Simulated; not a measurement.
# SiAsH (triplet): correlated methods under varied settings at a displaced geometry (v1)

What do other methods and options give for SiAsH (triplet) at this geometry, and how long do they take?

Computed with an electronic-structure code, Gaussian basis. Level: the settings change from run to run.

26 further runs of the same task are left out: 12 that didn't finish, 14 set aside as unsound or not needed. Runs told in other sessions of the task aren't counted.

## (1) What is computed

The geometry is a PBE0/def2-TZVP stationary point (not a proven minimum) with its atoms shifted at random (size 0.040 Å). No spin-orbit coupling is included. The filled d shell of As may be among the frozen orbitals whatever the setting's name suggests.

3 atoms, charge 0, spin multiplicity 3.

Atoms are counted from 1 here; the program's logs count them from 0.

Bond lengths: Si1–As2 2.388 Å, As2–H3 1.600 Å. Angles: Si1–As2–H3 97.7°.

## (2) HF (ROHF)/cc-pVDZ

Input file in.yaml:

```yaml
crystal:
  periodic: [false, false, false]
  atoms:
    - {symbol: Si, position_ang: [0.000143, 0.039172, 1.744741]}
    - {symbol: As, position_ang: [-0.000690, -0.035430, -0.641857]}
    - {symbol: H, position_ang: [0.047274, 1.542062, -0.905804]}
basis:
  gaussian: {orbitals: cc-pVDZ}
magnetization: {spin_polarized: false, initial_magnetization: 2}
hamiltonian: {xc: hf}
output: {forces: true, orbitals: {seedname: orbitals}}
```

The run is started by

```bash
> dft run in.yaml --threads 1 --pin off --events-out ev --progress --plain --max-ram 2393MiB
```

What it wrote:

```text
Functional definition: HF
  name "HF"
  cite "Fock, Z. Phys. 61, 126 (1930) doi:10.1007/BF01340294"
  parent pbe
  exchange = exact_x
  correlation = 0
558 factors; integrals over basis functions are off by at most 1.1e-3 eV
mean field evaluation 1: about -68670.2867 eV, gradient 6.8e0 eV
mean field evaluation 2: about -68670.3014 eV, gradient 6.8e0 eV
mean field evaluation 4: about -68670.8026 eV, gradient 7.5e-1 eV
mean field evaluation 8: about -68670.8097 eV, gradient 8.3e-2 eV
mean field evaluation 16: about -68669.4901 eV, gradient 8.0e0 eV
mean field evaluation 32: about -68670.3309 eV, gradient 1.3e0 eV
mean field evaluation 64: about -68670.3237 eV, gradient 2.5e0 eV
mean field evaluation 96: about -68670.2867 eV, gradient 6.8e0 eV
mean field -68670.80986859 eV, -2523.6057159240 hartree, gradient 1.5e-5 eV, S^2 2.000000; 3 other end points of the search recorded, 0 dependent functions left out
the calculation of the forces begins
reference -68670.80986859 eV, -2523.6057159240 hartree; 25, 23 occupied and 25, 27 virtual orbitals, 558 factors
Total energy: -68670.80986859 eV, -2523.6057159240 hartree
Atom 0 at     0.000143     0.039172     1.744741 Å, force     0.000113     0.007904     0.212308 eV/Å
Atom 1 at    -0.000690    -0.035430    -0.641857 Å, force     0.037988     1.245141    -0.423886 eV/Å
Atom 2 at     0.047274     1.542062    -0.905804 Å, force    -0.038100    -1.253045     0.211578 eV/Å
Dipole moment:     0.001797     0.059815     0.025823 e Å
```

Run time: 2.7 s. Hardware: 1 thread of Intel Xeon Platinum 8259CL at 2.50GHz, shared host.

## (3) HF (UHF)/cc-pVDZ

in.yaml, as its differences from that of step 2:

```diff
@@ -8,3 +8,3 @@
   gaussian: {orbitals: cc-pVDZ}
-magnetization: {spin_polarized: false, initial_magnetization: 2}
+magnetization: {spin_polarized: true, initial_magnetization: 2}
 hamiltonian: {xc: hf}
```

Same command.

What it wrote (excerpt; [...] marks lines left out):

```text
Functional definition: HF
  name "HF"
  cite "Fock, Z. Phys. 61, 126 (1930) doi:10.1007/BF01340294"
  parent pbe
[...]
558 factors; integrals over basis functions are off by at most 1.1e-3 eV
[...]
mean field -68670.99344677 eV, -2523.6124622975 hartree, gradient 1.9e-8 eV, S^2 2.027126; 6 other end points of the search recorded, 0 dependent functions left out
[...]
reference -68670.99344677 eV, -2523.6124622975 hartree; 25, 23 occupied and 25, 27 virtual orbitals, 558 factors
Total energy: -68670.99344677 eV, -2523.6124622975 hartree
Atom 0 at     0.000143     0.039172     1.744741 Å, force     0.000194     0.011503     0.257935 eV/Å
Atom 1 at    -0.000690    -0.035430    -0.641857 Å, force     0.037988     1.244175    -0.473241 eV/Å
Atom 2 at     0.047274     1.542062    -0.905804 Å, force    -0.038182    -1.255678     0.215307 eV/Å
Dipole moment:     0.001745     0.058445     0.043052 e Å
```

Run time: 4.7 s. Hardware: 1 thread of Intel Xeon Platinum 8259CL at 2.50GHz, shared host.

From the report: ⟨S²⟩ of the determinant 2.027 (pure triplet: 2.00).

## (4) CCSDT(Q) on ROHF/cc-pVDZ

Input file in.yaml:

```yaml
crystal:
  periodic: [false, false, false]
  atoms:
    - {symbol: Si, position_ang: [0.000143, 0.039172, 1.744741]}
    - {symbol: As, position_ang: [-0.000690, -0.035430, -0.641857]}
    - {symbol: H, position_ang: [0.047274, 1.542062, -0.905804]}
basis:
  gaussian: {orbitals: cc-pVDZ}
magnetization: {spin_polarized: false, initial_magnetization: 2}
correlation: {method: ccsdt_q, electrons: outside_noble_gas}
scf: {omitted_lower_state_checks: [cluster_reference]}
```

Launched as before.

What it wrote (excerpt; [...] marks lines left out):

```text
Functional definition: HF
  name "HF"
  cite "Fock, Z. Phys. 61, 126 (1930) doi:10.1007/BF01340294"
  parent pbe
[...]
972 factors; integrals over basis functions are off by at most 2.3e-7 eV
[...]
mean field -68670.80994059 eV, -2523.6057185698 hartree, gradient 1.8e-6 eV, S^2 2.000000; 15 other end points of the search recorded, 0 dependent functions left out
19 core orbitals not correlated: weight in the atoms' cores, before any rotation towards them, 1.000 or more for the frozen orbitals, at most 0.000 for the correlated occupied ones
reference -68670.80994059 eV, -2523.6057185698 hartree; 6, 4 occupied and 25, 27 virtual orbitals, 972 factors
second order -4.11912231 eV of doubles, -0.10252025 eV of singles
cycle   1  -4.89762050 eV  change   -6.7e-1 eV  update   8.8e-2
[...]
cycle  21  -5.40811907 eV  change    1.1e-6 eV  update   9.0e-7
perturbative correction -0.01045260 eV, -0.0003841258 hartree
Total energy: -68676.22851225 eV, -2523.8048474057 hartree
Checks for a lower state left out: cluster_reference
```

It took 19 s on 1 thread of Intel Xeon Platinum 8259CL at 2.50GHz, shared host; peak memory 0.29 GiB.

From the report: correlation -5.4186 eV; T1 0.026; largest double amplitude 0.07.

## (5) BCCD(T) on ROHF/6-31G*

Input file in.yaml:

```yaml
crystal:
  periodic: [false, false, false]
  atoms:
    - {symbol: Si, position_ang: [0.000143, 0.039172, 1.744741]}
    - {symbol: As, position_ang: [-0.000690, -0.035430, -0.641857]}
    - {symbol: H, position_ang: [0.047274, 1.542062, -0.905804]}
basis:
  gaussian: {orbitals: "6-31G*"}
magnetization: {spin_polarized: false, initial_magnetization: 2}
correlation: {method: bccd_t, electrons: outside_noble_gas}
output: {forces: true}
```

The command is unchanged.

What it wrote (excerpt; [...] marks lines left out):

```text
Functional definition: HF
  name "HF"
  cite "Fock, Z. Phys. 61, 126 (1930) doi:10.1007/BF01340294"
  parent pbe
[...]
528 factors; integrals over basis functions are off by at most 1.1e-3 eV
[...]
mean field -68663.13645609 eV, -2523.3237232159 hartree, gradient 3.4e-6 eV, S^2 2.000000; 17 other end points of the search recorded, 0 dependent functions left out
[...]
determinant -68663.13645609 eV, -2523.3237232159 hartree, with singles and doubles -68667.95324339 eV, -2523.5007368842 hartree
determinant -68662.76056651 eV, -2523.3099095284 hartree, with singles and doubles -68667.53506857 eV, -2523.4853692430 hartree
determinant -68662.36391061 eV, -2523.2953326929 hartree, with singles and doubles -68667.61744070 eV, -2523.4883963630 hartree
determinant -68661.46274956 eV, -2523.2622156352 hartree, with singles and doubles -68666.54292234 eV, -2523.4489085414 hartree
[...]
19 core orbitals not correlated: weight in the atoms' cores, before any rotation towards them, 1.000 or more for the frozen orbitals, at most 0.000 for the correlated occupied ones
reference -68663.13645609 eV, -2523.3237232159 hartree; 6, 4 occupied and 31, 33 virtual orbitals, 528 factors
second order -3.79174463 eV of doubles, -0.09501446 eV of singles
cycle   1  -4.81248845 eV  change    4.0e-3 eV  update   7.0e-3
[...]
cycle  14  -4.80876267 eV  change   -2.7e-9 eV  update   1.3e-7
perturbative correction -0.16739091 eV, -0.0061515025 hartree
[...]
Total energy: -68668.11260968 eV, -2523.5065934872 hartree
Atom 0 at     0.000143     0.039172     1.744741 Å, force     0.000076     0.006507     0.202113 eV/Å
Atom 1 at    -0.000690    -0.035430    -0.641857 Å, force     0.019280     0.630085    -0.308915 eV/Å
Atom 2 at     0.047274     1.542062    -0.905804 Å, force    -0.019356    -0.636592     0.106802 eV/Å
Dipole moment:     0.002992     0.098717    -0.000117 e Å
```

Run time: 26 s. Hardware: 1 thread of Intel Xeon Platinum 8259CL at 2.50GHz, shared host.

From the report: correlation -4.9762 eV; largest double amplitude 0.07.

## (6) MRCISD+Q(2,4)/STO-3G

Input file in.yaml:

```yaml
crystal:
  periodic: [false, false, false]
  atoms:
    - {symbol: Si, position_ang: [0.000143, 0.039172, 1.744741]}
    - {symbol: As, position_ang: [-0.000690, -0.035430, -0.641857]}
    - {symbol: H, position_ang: [0.047274, 1.542062, -0.905804]}
basis:
  gaussian: {orbitals: STO-3G}
magnetization: {spin_polarized: false, initial_magnetization: 2}
hamiltonian: {pseudopotentials: {relativity: scalar}}
correlation: {method: fic_mrcisd_q, electrons: valence, active_space: {window: {electrons: 2, orbitals: 4}, states: [{multiplicity: 3, weights: [0.5, 0.5]}], root: 0}}
scf: {lower_state_search: full}
```

Same command.

What it wrote (excerpt; [...] marks lines left out):

```text
Functional definition: HF
  name "HF"
  cite "Fock, Z. Phys. 61, 126 (1930) doi:10.1007/BF01340294"
  parent pbe
[...]
379 factors; integrals over basis functions are off by at most 4.0e-8 eV
[...]
mean field -68435.22558045 eV, -2514.9481530198 hartree, gradient 1.5e-6 eV, S^2 2.000000; 18 other end points of the search recorded, 0 dependent functions left out
reference -68435.22558045 eV, -2514.9481530198 hartree; 25, 23 occupied and 3, 5 virtual orbitals, 379 factors
state -68435.22703124 eV, -2514.9482063350 hartree
state -68434.96134532 eV, -2514.9384425578 hartree
contracted CI cycle   1: correlation 0.00000000 eV, 0.0000000000 hartree, residual 6.52e0 eV
contracted CI cycle   2: correlation -1.42726964 eV, -0.0524511919 hartree, residual 1.87e0 eV
contracted CI cycle   3: correlation -1.55709192 eV, -0.0572220725 hartree, residual 5.85e-1 eV
[...]
contracted CI cycle   3: correlation -1.52860663 eV, -0.0561752575 hartree, residual 5.44e-1 eV
contracted CI cycle   4: correlation -1.53854113 eV, -0.0565403438 hartree, residual 1.82e-1 eV
contracted CI cycle   5: correlation -1.53976987 eV, -0.0565854989 hartree, residual 8.47e-2 eV
contracted CI cycle   6: correlation -1.53999983 eV, -0.0565939499 hartree, residual 4.89e-2 eV
contracted CI cycle   7: correlation -1.54009087 eV, -0.0565972956 hartree, residual 2.43e-2 eV
contracted CI cycle   8: correlation -1.54012140 eV, -0.0565984174 hartree, residual 1.52e-2 eV
contracted CI cycle   9: correlation -1.54013191 eV, -0.0565988038 hartree, residual 1.18e-2 eV
contracted CI cycle  10: correlation -1.54013575 eV, -0.0565989448 hartree, residual 5.01e-3 eV
contracted CI cycle  11: correlation -1.54013637 eV, -0.0565989678 hartree, residual 1.64e-3 eV
state -68434.96134532 eV, -2514.9384425578 hartree; corrected -68436.60770698 eV, -2514.9989452328 hartree
Total energy: -68436.90040148 eV, -2515.0097015571 hartree
Relativity: scalar
```

Run time: 2.9 s. Hardware: 1 thread of Intel Xeon Platinum 8259CL at 2.50GHz, shared host.

From the report: 8 determinants; active occupations (of the averaged states) 1.00, 0.50, 0.50, 0.00.

[end of part 1 of 2]
